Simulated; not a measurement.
# BiAu: scans of the energy surface, part 2 of 3

The task, for BiAu: relax the cell and break the symmetry and see whether a relaxation comes back.

DFT PBEsol, scalar-relativistic, plane waves, PAW. The steps go on from the part before.

**4. The undisturbed cell**

input.yaml reads:

```yaml
crystal:
  lattice:
    - [2.1712818375, -2.1673933589, 0.0003030553]
    - [2.1712818375, 2.1673933589, 0.0003030553]
    - [-0.1610321454, 0.0, 5.5906418508]
  atoms:
    - { symbol: Bi, position: [0.0, 0.0, 0.5] }
    - { symbol: Au, position: [0.0, 0.0, 0.0] }
basis:
  ecutwfc: 420
kpoints:
  mp_grid: { grid: [12, 12, 6] }
hamiltonian:
  xc: pbesol
scf:
  occupations: { method: gaussian, width: 0.15 }
output:
  forces: true
  stress: true
  eigenvalues: true
  write_density: true
  write_potential: true
  elf: true
  volumetric_format: npy
```

Command:

```console
$ dft run input.yaml --threads 1 --pin off --max-ram 2560MiB --backend cpu --events-out ev --progress --plain --runs-dir out
```

Log:

```text
Warning: RAYON_NUM_THREADS=1 ignored (pool sized by the plan → 1); use --threads N
Engine: dft, x86_64-unknown-linux-gnu
Pseudopotentials: kind: paw
Pseudopotential: Bi, paw, valence charge 15, recommended cutoff 420 eV (normal), Bi.paw
Pseudopotential: Au, paw, valence charge 19, recommended cutoff 420 eV (normal), Au.paw
Functional definition: PBEsol
  exchange = pbesol_x
  correlation = pbesol_c
Crystal: 2 atoms, lattice volume = 52.620 Å³
Basis set: ecut = 420 eV, 1025 PW (Γ), exchange–correlation on 48×48×80 points (8 copies of the dense FFT grid, shifted against one another)
Bands: 21, of which v1, the nominal top of the filled ones, is band 17 counted from 1 (16 counted from 0)
Symmetry: 4 space group operations
Space group: C2/m (ITA 12), of the structure as read, at distance tolerance 3.7e-5 Å
k-points: 242 of 864
Non-local potential: Bi, projectors of the file, l = 0: 2, l = 1: 2, l = 2: 2, l = 3: 2
Non-local potential: Au, projectors of the file, l = 0: 3, l = 1: 2, l = 2: 2, l = 3: 1
PAW form: soft (Blöchl's): semilocal exchange-correlation on the pseudo side does not see the compensation charge
PAW frozen core: Bi, regenerated for the run's functional, and the local potential with it (the file was generated under x = pbe(κ = 0.804, μ = 0.2195149727645171), c = pbe(β = 0.06672455060314922))
PAW frozen core: Au, regenerated for the run's functional, and the local potential with it (the file was generated under x = pbe(κ = 0.804, μ = 0.2195149727645171), c = pbe(β = 0.06672455060314922))
PAW one-centre angular grid: Bi, 590 points (default); XC on 64 Gauss nodes
PAW one-centre angular grid: Au, 590 points (default); XC on 64 Gauss nodes
Initial density: superposition of atomic densities (neutral atoms: chi_scale 0, normalization atom), corrected by the library's trained network
Initial wavefunctions: pseudopotential atomic-orbital guess
Functional: x = pbesol(κ = 0.804, μ = 0.12345679012345678), c = pbesol(β = 0.046)
SCF iter   1: F=—  HF=-25248.554857 eV  |F-HF|=—  |Δ(HF+E_count)|=         —  Δρ=5.20e-3  dr2=1.71e-2  ethr=1.77e-3  ⟨swp⟩=5.3  Hψ=20805  notcnv=0
preconditioner: auto → Kerker (q_TF=auto, 2.537 Å⁻¹)  [metal: Δε(μ)=0.008 eV  Ē_g=15.970 eV  σ=0.150 eV  W_gap=0.03  n_scr=16 (ndim 8)  ℏωp=26.1 eV  f_vac=0.009  D(μ)=0.98/eV (n_scr^D=2)]
SCF iter   2: F=—  HF=-25248.552115 eV  |F-HF|=—  |Δ(HF+E_count)|=   2.74e-3  Δρ=2.06e-3  dr2=2.72e-3  ethr=5.03e-5  ⟨swp⟩=2.2  Hψ=8459  notcnv=0
SCF iter   3: F=—  HF=-25248.551387 eV  |F-HF|=—  |Δ(HF+E_count)|=   7.28e-4  Δρ=7.58e-4  dr2=5.13e-4  ethr=7.99e-6  ⟨swp⟩=2.5  Hψ=8278  notcnv=0
SCF iter   4: F=—  HF=-25248.551283 eV  |F-HF|=—  |Δ(HF+E_count)|=   1.04e-4  Δρ=2.44e-4  dr2=6.05e-5  ethr=1.51e-6  ⟨swp⟩=2.3  Hψ=9121  notcnv=0
SCF iter   5: F=—  HF=-25248.551285 eV  |F-HF|=—  |Δ(HF+E_count)|=   1.95e-6  Δρ=6.23e-5  dr2=2.37e-6  ethr=1.78e-7  ⟨swp⟩=2.2  Hψ=6597  notcnv=0
SCF iter   6: F=—  HF=-25248.551286 eV  |F-HF|=—  |Δ(HF+E_count)|=   1.05e-6  Δρ=1.76e-5  dr2=1.62e-7  ethr=6.97e-9  ⟨swp⟩=2.2  Hψ=7330  notcnv=0
SCF iter   7: F=-25248.551286 eV  HF=-25248.551286 eV  |F-HF|=5.81e-9  |Δ(HF+E_count)|=   1.04e-7  Δρ=5.36e-6  dr2=1.91e-8  ethr=2.94e-10  ⟨swp⟩=10.1  Hψ=36659  notcnv=0
SCF 1 converged in 7 iterations: F = -25248.551286 eV  dr2 = 1.91e-8
SCF converged after 7 iterations
Free energy (F): -25248.551286 eV
Harris-Foulkes:  -25248.551286 eV  (|F-HF|=5.81e-9)
Internal energy: -25248.540566 eV  (E = F + TS)
E sigma→0 (E₀):  -25248.545926 eV
Entropy (-TS):   -0.010721 eV (-5.360 meV/atom)
Fermi energy:    12.652807 eV
--- Per-component energies (eV) ---
  E_band       = -411.648154
  E_kinetic    = 908.611187
  E_local      = -3842.854629  (includes V_loc(G=0)·N_el)
  E_nonlocal   = 639.552052
  E_hartree    = 1476.776142
  E_xc         = -376.224445
  E_vxc        = -417.951392  (∫ρ·V_xc dr)
  E_paw        = -20076.194186  (= ΣΔE_a)
  E_vpaw       = -652.550979  (= ΣTr[D̂ρ^β])
  E_aug_tail   = 0.000915  (compensation charges beyond the density's cutoff)
  E_ewald      = -3978.606833
  E_core_change = 0.399231  (= ΣΔE_core)
  E_smearing   = -0.010721  (= −TS)
  E_closure    = 0.000000  (closes the sum)
  Σ components = -25248.551286   (vs F -25248.551286, Δ=0.00e0)
--- Forces (eV/Å), atoms counted from 1 ---
  atom   1  Bi     0.00000000     0.00000000     0.00000000
  atom   2  Au     0.00000000     0.00000000     0.00000000
  max |Σ_I F_I| component: 0.00e0 eV/Å
--- Stress (GPa, compression-positive) ---
        0.056340       0.000000       0.004215
        0.000000       0.069716       0.000000
        0.004215       0.000000       0.219544
  P = ⅓ Tr σ = 0.1152 GPa (1.152 kbar)
--- Band table (eV; the first three rows and the last of 242) ---
  k-point 0: bands = ["-92.2489", "-43.8204", "-43.5380", "-43.5378", "-10.4282", "-10.1960", "-9.9121", "-9.9120", "-9.8696", "-0.6582", "7.4937", "8.1800", "8.8918", "9.7488", "9.7493", "9.9946", "10.5056", "17.4285", "17.4345", "22.2160", "22.7077"]
  k-point 1: bands = ["-92.2489", "-43.8205", "-43.5380", "-43.5378", "-10.4282", "-10.1913", "-9.9117", "-9.9117", "-9.8696", "-0.5987", "7.1544", "8.0457", "8.1793", "9.7267", "9.7275", "10.5055", "11.5555", "17.5470", "17.5532", "21.3065", "22.5088"]
  k-point 2: bands = ["-92.2489", "-43.8207", "-43.5380", "-43.5378", "-10.4282", "-10.1818", "-9.9111", "-9.9110", "-9.8696", "-0.4705", "6.2620", "7.8175", "8.1781", "9.6833", "9.6842", "10.5052", "13.8536", "17.8007", "17.8055", "18.9750", "22.1161"]
  k-point 241: bands = ["-92.2460", "-43.8124", "-43.5871", "-43.5868", "-10.2074", "-10.0611", "-10.0606", "-9.8986", "-9.6845", "4.7198", "8.0532", "8.1696", "8.1814", "8.3582", "10.9918", "11.0073", "11.1577", "14.4939", "16.0029", "16.0536", "16.4531"]
```

It took 27 s on 1 thread of Intel Xeon at 2.50GHz (Skylake/Cascade Lake), shared host; peak memory 0.5 GiB.

Axes a, b and c in the maps are those of this run's conventional cell (a, b, c = 4.343, 4.335, 5.593 Å).

Density in a lattice plane of the grid's cell (edges 4.34 and 5.59 Å, at 0.000 of the third edge), which holds Bi and Au.

Ten even steps from ' ' (0.03 e/Å³) to '@' (15.04 e/Å³):
```
##**==..                      ..==**
==--::                          ::--
....                              ..
                                    
                                    
                                    
..                                  
::::..                          ..::
====::..                      ..::--
++==--..                      ..--==
==--::..                      ..::==
::::..                          ..::
..                                  
                                    
                                    
                                    
....                              ..
==--::                          ::--
##**==..                      ..==**
@@%%++::                      ::++%%
```
Columns run along the first of these edges and rows up along the second, over one cell in 18 and 20 even steps from the bottom left corner. Atoms in the plane (fractional): Bi at (0.00, 0.50), Au at (0.00, 0.00).

ELF in the same plane.

Ten even steps from ' ' (0.03) to '@' (0.80):
```
%%####**==--::..      ..::--==**##%%
******++--::....      ..::----++****
======----::..          ..::----====
--------::....          ....::------
==------::..              ..::------
========--::..          ..::--======
++++++====--::..      ..::--====++++
::--==++====--::..  ....--====++==--
....::==++==--::......::--==++==::..
++....==++====::......::====++==....
....::==++==--::......::--==++==::..
::--==++====--....  ..::--====++==--
++++++====--::..      ..::--====++++
========--::..          ..::--======
==------::..              ..::------
--------::....          ....::------
======----::..          ..::----====
******++----::..      ....::--++****
%%%%##**==--::..      ..::--==**####
@@%%##**==--::..      ..::--==**##%%
```
Columns run along the first of these edges and rows up along the second, over one cell in 18 and 20 even steps from the bottom left corner. Atoms in the plane (fractional): Bi at (0.00, 0.50), Au at (0.00, 0.00).

Both are smooth fields of the valence electrons: close to the nuclei they are not physical.

Reference values: F = -25248.5513 eV; pressure 0.12 GPa; largest force 0.000 eV/Å; gap on the mesh none (metal).

**5. The disturbance**

All atoms moved at random, sigma 0.1 Å a component. Displacements in the unstrained cell, with the mean shift removed:

| atom | ux (Å) | uy (Å) | uz (Å) |
| --- | --- | --- | --- |
| Bi1 | -0.066 | -0.139 | 0.042 |
| Au2 | 0.066 | 0.139 | -0.042 |

**6. Single point of the disturbed structure**

Changes to input.yaml since step 4:

```diff
@@ -6,4 +6,4 @@
   atoms:
-    - { symbol: Bi, position: [0.0, 0.0, 0.5] }
-    - { symbol: Au, position: [0.0, 0.0, 0.0] }
+    - { symbol: Bi, position: [0.0171350509, -0.0468183995, 0.5074463814] }
+    - { symbol: Au, position: [-0.0171350509, 0.0468183995, -0.0074463814] }
 basis:
@@ -20,5 +20 @@
   eigenvalues: true
-  write_density: true
-  write_potential: true
-  elf: true
-  volumetric_format: npy
```

Command:

```console
$ dft run input.yaml --threads 1 --pin off --max-ram 2560MiB --backend cpu --events-out ev --progress --plain --runs-dir out
```

Log, shortened:

```text
Warning: RAYON_NUM_THREADS=1 ignored (pool sized by the plan → 1); use --threads N
[...]
Pseudopotentials: kind: paw
Pseudopotential: Bi, paw, valence charge 15, recommended cutoff 420 eV (normal), Bi.paw
Pseudopotential: Au, paw, valence charge 19, recommended cutoff 420 eV (normal), Au.paw
Functional definition: PBEsol
[...]
Crystal: 2 atoms, lattice volume = 52.620 Å³
[...]
Entropy (-TS):   -0.010736 eV (-5.368 meV/atom)
Fermi energy:    12.661474 eV
[...]
--- Forces (eV/Å), atoms counted from 1 ---
  atom   1  Bi    -0.01327957    -0.05464739    -0.52677396
  atom   2  Au     0.01327926     0.05464761     0.52678803
[...]
--- Stress (GPa, compression-positive) ---
        0.221815       0.003420       0.163992
        0.003420       0.233884       0.376941
        0.163992       0.376941      -0.008297
  P = ⅓ Tr σ = 0.1491 GPa (1.491 kbar)
--- Band table (eV; the first three rows and the last of 436) ---
[... band rows left out ...]
[...]
```

Wall time 66 s (1 thread of Intel Xeon at 2.50GHz (Skylake/Cascade Lake), shared host); peak memory 0.72 GiB.

**7. Zero of the scan**

input.yaml reads:

```yaml
crystal:
  lattice:
    - [-2.1712818375, 2.1673933589, -0.0003030553]
    - [4.3425636749, 4.3347867178, 0.0006061106]
    - [-2.0102496921, -2.1673933589, -5.5909449061]
  atoms:
    - { symbol: Bi, position: [0.0, 0.75, 0.5] }
    - { symbol: Bi, position: [0.0, 0.25, 0.5] }
    - { symbol: Au, position: [0.0, 0.0, 0.0] }
    - { symbol: Au, position: [0.0, 0.5, 0.0] }
basis:
  ecutwfc: 420
kpoints:
  mp_grid: { grid: [12, 6, 6] }
hamiltonian:
  xc: pbesol
scf:
  occupations: { method: gaussian, width: 0.15 }
output:
  forces: true
  stress: true
  eigenvalues: true
  write_density: true
  write_potential: true
  elf: true
  volumetric_format: npy
```

Command:

```console
$ dft run input.yaml --threads 1 --pin off --max-ram 2560MiB --backend cpu --events-out ev --progress --plain --runs-dir out
```

Log:

```text
Warning: RAYON_NUM_THREADS=1 ignored (pool sized by the plan → 1); use --threads N
Engine: dft, x86_64-unknown-linux-gnu
Pseudopotentials: kind: paw
Pseudopotential: Bi, paw, valence charge 15, recommended cutoff 420 eV (normal), Bi.paw
Pseudopotential: Au, paw, valence charge 19, recommended cutoff 420 eV (normal), Au.paw
Functional definition: PBEsol
  exchange = pbesol_x
  correlation = pbesol_c
Crystal: 4 atoms, lattice volume = 105.239 Å³
Basis set: ecut = 420 eV, 2053 PW (Γ), exchange–correlation on 48×90×90 points (8 copies of the dense FFT grid, shifted against one another)
Bands: 41, of which v1, the nominal top of the filled ones, is band 34 counted from 1 (33 counted from 0)
Symmetry: 4 space group operations
Space group: C2/m (ITA 12), of the structure as read, at distance tolerance 4.7e-5 Å
k-points: 220 of 432
Non-local potential: Bi, projectors of the file, l = 0: 2, l = 1: 2, l = 2: 2, l = 3: 2
Non-local potential: Au, projectors of the file, l = 0: 3, l = 1: 2, l = 2: 2, l = 3: 1
PAW form: soft (Blöchl's): semilocal exchange-correlation on the pseudo side does not see the compensation charge
PAW frozen core: Bi, regenerated for the run's functional, and the local potential with it (the file was generated under x = pbe(κ = 0.804, μ = 0.2195149727645171), c = pbe(β = 0.06672455060314922))
PAW frozen core: Au, regenerated for the run's functional, and the local potential with it (the file was generated under x = pbe(κ = 0.804, μ = 0.2195149727645171), c = pbe(β = 0.06672455060314922))
PAW one-centre angular grid: Bi, 590 points (default); XC on 64 Gauss nodes
PAW one-centre angular grid: Au, 590 points (default); XC on 64 Gauss nodes
Initial density: superposition of atomic densities (neutral atoms: chi_scale 0, normalization atom), corrected by the library's trained network
Initial wavefunctions: pseudopotential atomic-orbital guess
Functional: x = pbesol(κ = 0.804, μ = 0.12345679012345678), c = pbesol(β = 0.046)
SCF iter   1: F=—  HF=-50497.115443 eV  |F-HF|=—  |Δ(HF+E_count)|=         —  Δρ=5.18e-3  dr2=3.71e-2  ethr=1.77e-3  ⟨swp⟩=7.8  Hψ=36446  notcnv=0  defer=2
preconditioner: auto → Kerker (q_TF=auto, 2.537 Å⁻¹)  [metal: Δε(μ)=0.002 eV  Ē_g=15.421 eV  σ=0.150 eV  W_gap=0.01  n_scr=32 (ndim 8)  ℏωp=26.1 eV  f_vac=0.009  D(μ)=1.76/eV (n_scr^D=6)]
SCF iter   2: F=—  HF=-50497.108800 eV  |F-HF|=—  |Δ(HF+E_count)|=   6.64e-3  Δρ=2.09e-3  dr2=5.99e-3  ethr=5.45e-5  ⟨swp⟩=2.2  Hψ=13798  notcnv=0  defer=3
SCF iter   3: F=—  HF=-50497.107158 eV  |F-HF|=—  |Δ(HF+E_count)|=   1.64e-3  Δρ=7.28e-4  dr2=8.68e-4  ethr=8.81e-6  ⟨swp⟩=2.7  Hψ=13931  notcnv=0  defer=3
SCF iter   4: F=—  HF=-50497.106998 eV  |F-HF|=—  |Δ(HF+E_count)|=   1.60e-4  Δρ=2.30e-4  dr2=8.39e-5  ethr=1.28e-6  ⟨swp⟩=2.3  Hψ=12971  notcnv=0  defer=3
SCF iter   5: F=—  HF=-50497.107002 eV  |F-HF|=—  |Δ(HF+E_count)|=   4.13e-6  Δρ=6.13e-5  dr2=4.77e-6  ethr=1.23e-7  ⟨swp⟩=2.0  Hψ=12056  notcnv=0  defer=3
SCF iter   6: F=—  HF=-50497.107004 eV  |F-HF|=—  |Δ(HF+E_count)|=   2.11e-6  Δρ=1.58e-5  dr2=2.23e-7  ethr=7.01e-9  ⟨swp⟩=2.0  Hψ=11651  notcnv=0  defer=3
SCF iter   7: F=-50497.107004 eV  HF=-50497.107004 eV  |F-HF|=6.08e-9  |Δ(HF+E_count)|=   1.73e-7  Δρ=4.68e-6  dr2=2.60e-8  ethr=1.47e-10  ⟨swp⟩=13.8  Hψ=68377  notcnv=0
SCF 1 converged in 7 iterations: F = -50497.107004 eV  dr2 = 2.60e-8
SCF converged after 7 iterations
Free energy (F): -50497.107004 eV
Harris-Foulkes:  -50497.107004 eV  (|F-HF|=6.08e-9)
Internal energy: -50497.087595 eV  (E = F + TS)
E sigma→0 (E₀):  -50497.097299 eV
Entropy (-TS):   -0.019409 eV (-4.852 meV/atom)
Fermi energy:    12.684445 eV
--- Per-component energies (eV) ---
  E_band       = -823.158640
  E_kinetic    = 1817.339141
  E_local      = -7685.968686  (includes V_loc(G=0)·N_el)
  E_nonlocal   = 1279.131190
  E_hartree    = 2953.693690
  E_xc         = -752.457409
  E_vxc        = -835.913130  (∫ρ·V_xc dr)
  E_paw        = -40152.412149  (= ΣΔE_a)
  E_vpaw       = -1305.123148  (= ΣTr[D̂ρ^β])
  E_aug_tail   = 0.001831  (compensation charges beyond the density's cutoff)
  E_ewald      = -7957.213666
  E_core_change = 0.798463  (= ΣΔE_core)
  E_smearing   = -0.019409  (= −TS)
  E_closure    = 0.000000  (closes the sum)
  Σ components = -50497.107004   (vs F -50497.107004, Δ=0.00e0)
--- Forces (eV/Å), atoms counted from 1 ---
  atom   1  Bi     0.00000000     0.00000000     0.00000000
  atom   2  Bi     0.00000000     0.00000000     0.00000000
  atom   3  Au     0.00000000     0.00000000     0.00000000
  atom   4  Au     0.00000000     0.00000000     0.00000000
  max |Σ_I F_I| component: 2.52e-29 eV/Å
--- Stress (GPa, compression-positive) ---
        0.442407       0.005038       0.022333
        0.005038       0.440208       0.003142
        0.022333       0.003142      -0.338068
  P = ⅓ Tr σ = 0.1815 GPa (1.815 kbar)
--- Band table (eV; the first three rows and the last of 220) ---
  k-point 0: bands = ["-92.2572", "-92.2558", "-43.8297", "-43.8258", "-43.6001", "-43.5471", "-43.5466", "-43.5432", "-10.4057", "-10.2427", "-10.1789", "-10.0639", "-9.9921", "-9.8941", "-9.8933", "-9.8783", "-9.8471", "-9.8290", "-0.6442", "2.1535", "7.0214", "7.3613", "7.4817", "8.1688", "8.2596", "8.8944", "9.6973", "9.7380", "9.7386", "9.7426", "9.7856", "9.9875", "10.4949", "12.2986", "12.9339", "17.4430", "17.4491", "19.0499", "19.8660", "20.5628", "21.6748"]
  k-point 1: bands = ["-92.2572", "-92.2558", "-43.8298", "-43.8257", "-43.6001", "-43.5471", "-43.5466", "-43.5432", "-10.4057", "-10.2444", "-10.1742", "-10.0644", "-9.9921", "-9.8937", "-9.8930", "-9.8786", "-9.8471", "-9.8327", "-0.5844", "2.0542", "7.1278", "7.1466", "7.8093", "8.0394", "8.1682", "8.2668", "9.4031", "9.7159", "9.7169", "9.7435", "9.8014", "10.4948", "11.5529", "12.2457", "13.2996", "16.7802", "17.5619", "17.5681", "20.4102", "20.5990", "21.3080"]
  k-point 2: bands = ["-92.2572", "-92.2558", "-43.8299", "-43.8255", "-43.6001", "-43.5471", "-43.5466", "-43.5432", "-10.4057", "-10.2480", "-10.1647", "-10.0653", "-9.9921", "-9.8931", "-9.8923", "-9.8793", "-9.8471", "-9.8398", "-0.4556", "1.8790", "6.2570", "7.4153", "7.8068", "8.1669", "8.2541", "8.8104", "9.0057", "9.6727", "9.6737", "9.7446", "9.8342", "10.4944", "11.9586", "13.8523", "14.0246", "14.6378", "17.8164", "17.8212", "18.9744", "19.3039", "20.1355"]
  k-point 219: bands = ["-92.2550", "-92.2550", "-43.8235", "-43.8235", "-43.5984", "-43.5984", "-43.5692", "-43.5692", "-10.0898", "-10.0898", "-10.0547", "-10.0547", "-10.0212", "-10.0212", "-9.9614", "-9.9614", "-9.7996", "-9.7996", "2.8503", "2.8503", "7.8481", "7.8481", "8.5632", "8.5632", "8.8849", "8.8849", "9.2915", "9.2915", "9.5433", "9.5433", "9.6691", "9.6691", "12.5275", "12.5275", "14.5524", "14.5524", "14.9972", "14.9972", "16.5975", "16.5975", "19.3428"]
```

Wall time 1.9 min (1 thread of Intel Xeon at 2.50GHz (Skylake/Cascade Lake), shared host); peak memory 0.84 GiB.

Density in a lattice plane of the grid's cell (edges 6.14 and 6.32 Å, at 0.000 of the third edge), which holds Bi and Au.

Ten even steps from '0' (0.08 e/Å³) to '9' (15.02 e/Å³):
```
752000000257752000000257
310000000234310000000234
000000000011000000000011
000000000000000000000000
000000000000000000000000
000000000000000000000000
000000000000000000000000
000001222100000001222100
000013443100000013443100
000134543100000134543100
000134431000000134431000
000122210000000122210000
000000000000000000000000
000000000000000000000000
000000000000000000000000
000000000000000000000000
011000000000011000000000
343200000001343200000001
775200000025775200000025
984100000148984100000148
```
Columns run along the first of these edges and rows up along the second, over one cell in 24 and 20 even steps from the bottom left corner. Atoms in the plane (fractional): Bi at (0.75, 0.50), Bi at (0.25, 0.50), Au at (0.00, 0.00), Au at (0.50, 1.00).

ELF in the same plane.

Ten even steps from ' ' (0.08) to '@' (0.80):
```
%%##++==::....::==**##%%%%##++==::....::==**##%%
**++==::....::--==++******++==::....::--==++****
==--::......::::--========--::......::::--======
::::..    ..::::::::--::::::..    ..::::::::--::
::..      ..::----------::..      ..::----------
--::....::----========----::....::----========--
--::::--================--::::--================
==----======--::::========----======--::::======
========--..    ..--============--..    ..--====
========..  --  ..==============..  --  ..======
======--..    ..--============--..    ..--======
========::::--======----========::::--======----
--================--::::--================--::::
----========----::....::----========----::....::
::----------::..      ..::----------::..      ..
::::--::::::::..    ..::::::--::::::::..    ..::
========--::::......::--========--::::......::--
******++==--::....::==++******++==--::....::==++
%%%%##**==::....::==++##%%%%##**==::....::==++##
@@%%**++--::..::--++**%%@@%%**++--::..::--++**%%
```
Columns run along the first of these edges and rows up along the second, over one cell in 24 and 20 even steps from the bottom left corner. Atoms in the plane (fractional): Bi at (0.75, 0.50), Bi at (0.25, 0.50), Au at (0.00, 0.00), Au at (0.50, 1.00).

Both are smooth fields of the valence electrons: close to the nuclei they are not physical.

The cell is repeated 2 times, 4 atoms in all. Reference values: F = -50497.1070 eV; pressure 0.18 GPa; largest force 0.000 eV/Å; gap on the mesh none (metal).

**8. Breaking the symmetry**

A zone-boundary wave of random shape, sigma 0.05 Å. Displacements in the unstrained cell, with the mean shift removed:

| atom | ux (Å) | uy (Å) | uz (Å) |
| --- | --- | --- | --- |
| Bi1 | -0.020 | -0.031 | -0.014 |
| Bi2 | 0.020 | 0.031 | 0.014 |
| Au3 | -0.025 | 0.066 | 0.011 |
| Au4 | 0.025 | -0.066 | -0.011 |

(Part 2 of 3 ends here.)
